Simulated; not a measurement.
# Cu3O2 (I4/mmm): band structure with PBEsol

Aim: the band structure of Cu3O2 with PBEsol.

All numbers are computed with an electronic-structure code; they aren't measurements. Logs are shortened: lines on timing, memory, paths and dates and some standing lists are left out, and cuts for length are marked.

## 1. Starting point

Symmetry: I4/mmm, No. 139, tetragonal system. The conventional cell has a = 4.046 Å, b = 4.046 Å, c = 7.347 Å, α = 90.00°, β = 90.00°, γ = 90.00°. Cu (site symmetry 4/mmm) has 4 O at 2.02 Å as nearest neighbours. Around Cu (site symmetry -4m2) lie 2 O at 1.84 Å. O (site symmetry mmm) has 4 Cu at 1.84 to 2.02 Å as nearest neighbours.

The cell comes from a database or a generator and needn't be the stable form of this composition.

## 2. Band structure, PBEsol

input.yaml reads:

```yaml
crystal:
  lattice:
    - [-2.022982, 2.022982, 3.673617]
    - [2.022982, -2.022982, 3.673617]
    - [2.022982, 2.022982, -3.673617]
  atoms:
    - { symbol: Cu, position: [0.0, 0.0, 0.0] }
    - { symbol: Cu, position: [0.75, 0.25, 0.5] }
    - { symbol: Cu, position: [0.25, 0.75, 0.5] }
    - { symbol: O, position: [0.5, 0.0, 0.5] }
    - { symbol: O, position: [0.0, 0.5, 0.5] }
hamiltonian:
  xc: pbesol
  pseudopotentials: { kind: paw }
kpoints:
  mp_grid: { grid: [9, 9, 9] }
  band_path:
    path:
      - [[0.0, 0.0, 0.0], [0.5, -0.5, 0.0], [0.5, -0.5, 0.1516234203], [0.3258117102, -0.3258117102, 0.3258117102], [0.0, 0.0, 0.0], [0.5, 0.5, -0.5], [0.6741882898, 0.3258117102, -0.3258117102], [0.5, 0.0, 0.0], [0.75, -0.25, -0.25], [0.8483765797, 0.1516234203, -0.5], [0.5, 0.5, -0.5]]
      - [[0.5, -0.5, 0.0], [0.75, -0.25, -0.25]]
    npoints: 14
scf:
  occupations: { method: fermi_dirac, width: 0.05 }
  n_extra_bands: 12
output:
  forces: true
  stress: true
  eigenvalues: true
  fatbands: true
```

Potentials or basis: built-in PAW.

On the command line:

```console
> dft run input.yaml --threads 2 --pin off --max-ram 5632MiB --backend cpu --events-out ev --progress --plain --runs-dir out
```

The log of the run:

```text
Warning: RAYON_NUM_THREADS=2 ignored (pool sized by the plan → 2); use --threads N
scf.n_extra_bands = 12 over 35 filled bands (N_el = 69.0): the run solves 47 bands
Engine: dft, x86_64-unknown-linux-gnu
Pseudopotentials: kind: paw
Pseudopotential: Cu, paw, valence charge 19, recommended cutoff 420 eV (normal), Cu.paw
Pseudopotential: O, paw, valence charge 6, recommended cutoff 420 eV (normal), O.paw
Functional definition: PBEsol
  exchange = pbesol_x
  correlation = pbesol_c
Crystal: 5 atoms, lattice volume = 60.136 Å³
Basis set: ecut = 420 eV, 1209 PW (Γ), exchange–correlation on 64×64×64 points (8 copies of the dense FFT grid, shifted against one another)
Bands: 47, of which v1, the nominal top of the filled ones, is band 35 counted from 1 (34 counted from 0)
Symmetry: 16 space group operations
Space group: I4/mmm (ITA 139), of the structure as read, at distance tolerance 3.9e-5 Å
k-points: 75 of 729
Non-local potential: Cu, projectors of the file, l = 0: 3, l = 1: 2, l = 2: 3, l = 3: 1
Non-local potential: O, projectors of the file, l = 0: 2, l = 1: 2, l = 2: 1
PAW form: soft (Blöchl's): semilocal exchange-correlation on the pseudo side does not see the compensation charge
PAW frozen core: Cu, regenerated for the run's functional, and the local potential with it (the file was generated under x = pbe(κ = 0.804, μ = 0.2195149727645171), c = pbe(β = 0.06672455060314922))
PAW frozen core: O, regenerated for the run's functional, and the local potential with it (the file was generated under x = pbe(κ = 0.804, μ = 0.2195149727645171), c = pbe(β = 0.06672455060314922))
PAW one-centre angular grid: Cu, 590 points (default); XC on 64 Gauss nodes
PAW one-centre angular grid: O, 110 points (default); XC on 64 Gauss nodes
Initial density: superposition of atomic densities (neutral atoms: chi_scale 0, normalization atom), corrected by the library's trained network
Initial wavefunctions: pseudopotential atomic-orbital guess
Functional: x = pbesol(κ = 0.804, μ = 0.12345679012345678), c = pbesol(β = 0.046)
SCF iter   1: F=—  HF=-20884.510378 eV  |F-HF|=—  |Δ(HF+E_count)|=         —  Δρ=1.98e-2  dr2=1.45e-1  ethr=1.77e-3  ⟨swp⟩=5.7  Hψ=13841  notcnv=0  defer=48
preconditioner: auto → LDOS  [metal: Δε(μ)=0.018 eV  Ē_g=13.939 eV  σ=0.050 eV  W_gap=0.09  n_scr=22 (ndim 8)  ℏωp=32.1 eV  f_vac=0.087  D(μ)=2.01/eV (n_scr^D=14)  β→1.0]
SCF iter   2: F=—  HF=-20884.667726 eV  |F-HF|=—  |Δ(HF+E_count)|=   1.57e-1  Δρ=4.39e-2  dr2=6.62e-1  ethr=2.10e-4  ⟨swp⟩=3.0  Hψ=7507  notcnv=0  defer=454  recentre
SCF iter   3: F=—  HF=-20884.475208 eV  |F-HF|=—  |Δ(HF+E_count)|=   1.93e-1  Δρ=4.78e-3  dr2=8.12e-3  ethr=2.10e-4  ⟨swp⟩=3.0  Hψ=6362  notcnv=0  defer=454
SCF iter   4: F=—  HF=-20884.473301 eV  |F-HF|=—  |Δ(HF+E_count)|=   1.91e-3  Δρ=5.17e-4  dr2=7.32e-5  ethr=1.18e-5  ⟨swp⟩=2.1  Hψ=5218  notcnv=0  defer=453
SCF iter   5: F=—  HF=-20884.473306 eV  |F-HF|=—  |Δ(HF+E_count)|=   4.98e-6  Δρ=3.16e-4  dr2=3.87e-5  ethr=1.06e-7  ⟨swp⟩=2.0  Hψ=5256  notcnv=0  defer=453
SCF iter   6: F=—  HF=-20884.473304 eV  |F-HF|=—  |Δ(HF+E_count)|=   2.01e-6  Δρ=1.13e-4  dr2=5.46e-6  ethr=5.61e-8  ⟨swp⟩=1.1  Hψ=3081  notcnv=0  defer=453
SCF iter   7: F=—  HF=-20884.473303 eV  |F-HF|=—  |Δ(HF+E_count)|=   8.58e-7  Δρ=3.00e-5  dr2=3.78e-7  ethr=7.91e-9  ⟨swp⟩=2.2  Hψ=4011  notcnv=0  defer=453
SCF iter   8: F=-20884.473303 eV  HF=-20884.473303 eV  |F-HF|=3.39e-9  |Δ(HF+E_count)|=   3.33e-8  Δρ=2.93e-6  dr2=3.03e-9  ethr=1.45e-10  ⟨swp⟩=8.4  Hψ=15454  notcnv=0
SCF 1 converged in 8 iterations: F = -20884.473303 eV  dr2 = 3.03e-9
NSCF: frozen V_eff on 156 k-points
SCF converged after 8 iterations
Free energy (F): -20884.473303 eV
Harris-Foulkes:  -20884.473303 eV  (|F-HF|=3.39e-9)
Internal energy: -20884.456589 eV  (E = F + TS)
E sigma→0 (E₀):  -20884.464946 eV
Entropy (-TS):   -0.016715 eV (-3.343 meV/atom)
Fermi energy:    10.401872 eV
--- Per-component energies (eV) ---
  E_band       = -1398.709002
  E_kinetic    = 1239.888793
  E_local      = -15259.419374  (includes V_loc(G=0)·N_el)
  E_nonlocal   = 1280.737177
  E_hartree    = 6645.388282
  E_xc         = -406.821385
  E_vxc        = -525.311650  (∫ρ·V_xc dr)
  E_paw        = -5187.148553  (= ΣΔE_a)
  E_vpaw       = -1425.384521  (= ΣTr[D̂ρ^β])
  E_aug_tail   = 0.005322  (compensation charges beyond the density's cutoff)
  E_ewald      = -9197.776033
  E_core_change = 0.689182  (= ΣΔE_core)
  E_smearing   = -0.016715  (= −TS)
  E_closure    = 0.000000  (closes the sum)
  Σ components = -20884.473303   (vs F -20884.473303, Δ=0.00e0)
--- Forces (eV/Å), atoms counted from 1 ---
  atom   1  Cu    -0.00000000     0.00000000    -0.00000000
  atom   2  Cu     0.00000000    -0.00000000     0.00000000
  atom   3  Cu     0.00000000     0.00000000     0.00000000
  atom   4  O      0.00000000     0.00000000    -0.00000000
  atom   5  O      0.00000000     0.00000000     0.00000000
  max |Σ_I F_I| component: 3.47e-18 eV/Å
--- Stress (GPa, compression-positive) ---
       -4.823605      -0.000000       0.000000
       -0.000000      -4.823605       0.000000
        0.000000       0.000000      -8.997775
  P = ⅓ Tr σ = -6.2150 GPa (-62.150 kbar)
--- Band table (eV; the first three rows and the last of 75) ---
  k-point 0: bands = ["-101.7518", "-101.4569", "-101.4553", "-59.2985", "-59.2985", "-59.2547", "-59.1927", "-59.1908", "-58.8983", "-58.8983", "-58.8854", "-58.8854", "-8.7034", "-7.4451", "3.7680", "4.7930", "4.7930", "5.3465", "5.6861", "7.3225", "7.4365", "7.4365", "7.5458", "8.0657", "8.0657", "8.1757", "8.2363", "8.2836", "8.5392", "8.5392", "8.8022", "8.9706", "9.6362", "9.6362", "10.7953", "10.8423", "15.5039", "15.5039", "17.2174", "17.5934", "21.2284", "21.4364", "23.0547", "23.7011", "23.7011", "24.4468", "25.9228"]
  k-point 1: bands = ["-101.7517", "-101.4568", "-101.4554", "-59.2987", "-59.2984", "-59.2543", "-59.1925", "-59.1911", "-58.8984", "-58.8967", "-58.8871", "-58.8853", "-8.6383", "-7.4783", "3.6978", "4.5812", "4.8286", "5.3543", "5.7797", "7.0585", "7.4462", "7.4816", "7.6111", "7.6665", "7.7599", "8.2461", "8.4915", "8.5197", "8.5407", "8.5711", "8.8973", "9.0806", "9.6764", "9.7216", "10.6284", "11.0378", "14.4621", "15.9396", "17.5358", "18.6888", "21.5422", "21.5899", "22.0501", "23.2960", "23.3547", "25.1743", "25.6596"]
  k-point 2: bands = ["-101.7517", "-101.4565", "-101.4556", "-59.2993", "-59.2984", "-59.2534", "-59.1922", "-59.1918", "-58.8986", "-58.8926", "-58.8912", "-58.8851", "-8.4671", "-7.5609", "3.5225", "4.0763", "4.8589", "5.3774", "5.7189", "6.7135", "7.4258", "7.4903", "7.5802", "7.7323", "7.7917", "8.3401", "8.3624", "8.5008", "8.5239", "8.7370", "8.7524", "9.5954", "9.7748", "10.1765", "10.3795", "11.5053", "13.0093", "16.8245", "18.2326", "19.5410", "19.9549", "22.1522", "22.2553", "23.0042", "24.0895", "25.8215", "25.8858"]
  k-point 74: bands = ["-101.7517", "-101.4569", "-101.4553", "-59.2987", "-59.2986", "-59.2510", "-59.1947", "-59.1924", "-58.8977", "-58.8977", "-58.8859", "-58.8859", "-8.2755", "-7.8269", "2.6622", "5.0871", "5.3158", "6.2954", "6.5020", "6.8569", "6.9039", "7.0010", "7.1232", "7.2568", "7.6856", "8.0249", "8.2429", "8.4519", "8.5989", "8.6679", "8.7511", "8.9237", "9.1535", "10.1185", "10.1302", "13.7964", "14.9611", "15.9379", "16.7693", "18.0908", "20.3729", "23.0948", "23.1382", "24.3092", "25.6374", "26.1826", "26.7073"]
```

Wall time 12 s (2 threads of Intel Xeon Platinum 8375C at 2.90GHz (Ice Lake), shared host); peak memory 0.5 GiB.

What came out:

```yaml
Free_energy: -20884.4733 eV
Pressure: -6.2 GPa
Band_gap_on_the_k_mesh: none (metal or under the smearing width)
```

Levels at the corners of the path, in eV from the Fermi level:
```tsv
point	band 30	band 31	band 32	band 33	band 34	band 35	band 36	band 37	band 38	band 39
Γ	-1.86	-1.60	-1.43	-0.77	-0.77	0.39	0.44	5.10	5.10	6.82
X	-1.49	-1.48	-0.44	-0.43	-0.22	0.46	1.27	3.55	3.60	7.56
Y	-1.61	-1.51	-1.48	-0.67	-0.44	0.79	2.43	3.76	3.94	7.27
S	-1.78	-1.73	-1.49	-1.16	-0.28	-0.21	2.98	4.04	5.70	7.44
Γ	-1.86	-1.60	-1.43	-0.77	-0.77	0.39	0.44	5.10	5.10	6.82
Z	-1.73	-1.70	-1.43	-1.26	-0.29	-0.29	3.19	4.63	6.24	6.24
S1	-1.78	-1.73	-1.49	-1.16	-0.28	-0.21	2.98	4.04	5.70	7.44
N	-1.88	-1.47	-1.27	-0.89	-0.54	-0.21	2.80	3.19	8.03	8.10
P	-1.76	-1.28	-0.56	-0.56	-0.45	1.22	1.68	2.96	5.18	5.18
Y1	-1.61	-1.51	-1.48	-0.67	-0.44	0.79	2.43	3.76	3.94	7.27
Z	-1.73	-1.70	-1.43	-1.26	-0.29	-0.29	3.19	4.63	6.24	6.24
X	-1.49	-1.48	-0.44	-0.43	-0.22	0.46	1.27	3.55	3.60	7.56
P	-1.76	-1.28	-0.56	-0.56	-0.45	1.22	1.68	2.96	5.18	5.18
```

Caveat: the pressure holds a Pulay correction of +0.5 GPa for the finite cutoff; an odd number of electrons without spin polarisation forces a metal; a magnetic or distorted state may lie lower; the run has no spin polarisation; semilocal functionals often make such compounds metallic where correlation or magnetic order opens a gap, which also shifts bond lengths; the PAW data sets come from PBE, with cores solved anew for the run's functional, which leaves a small shift of forces and pressure.
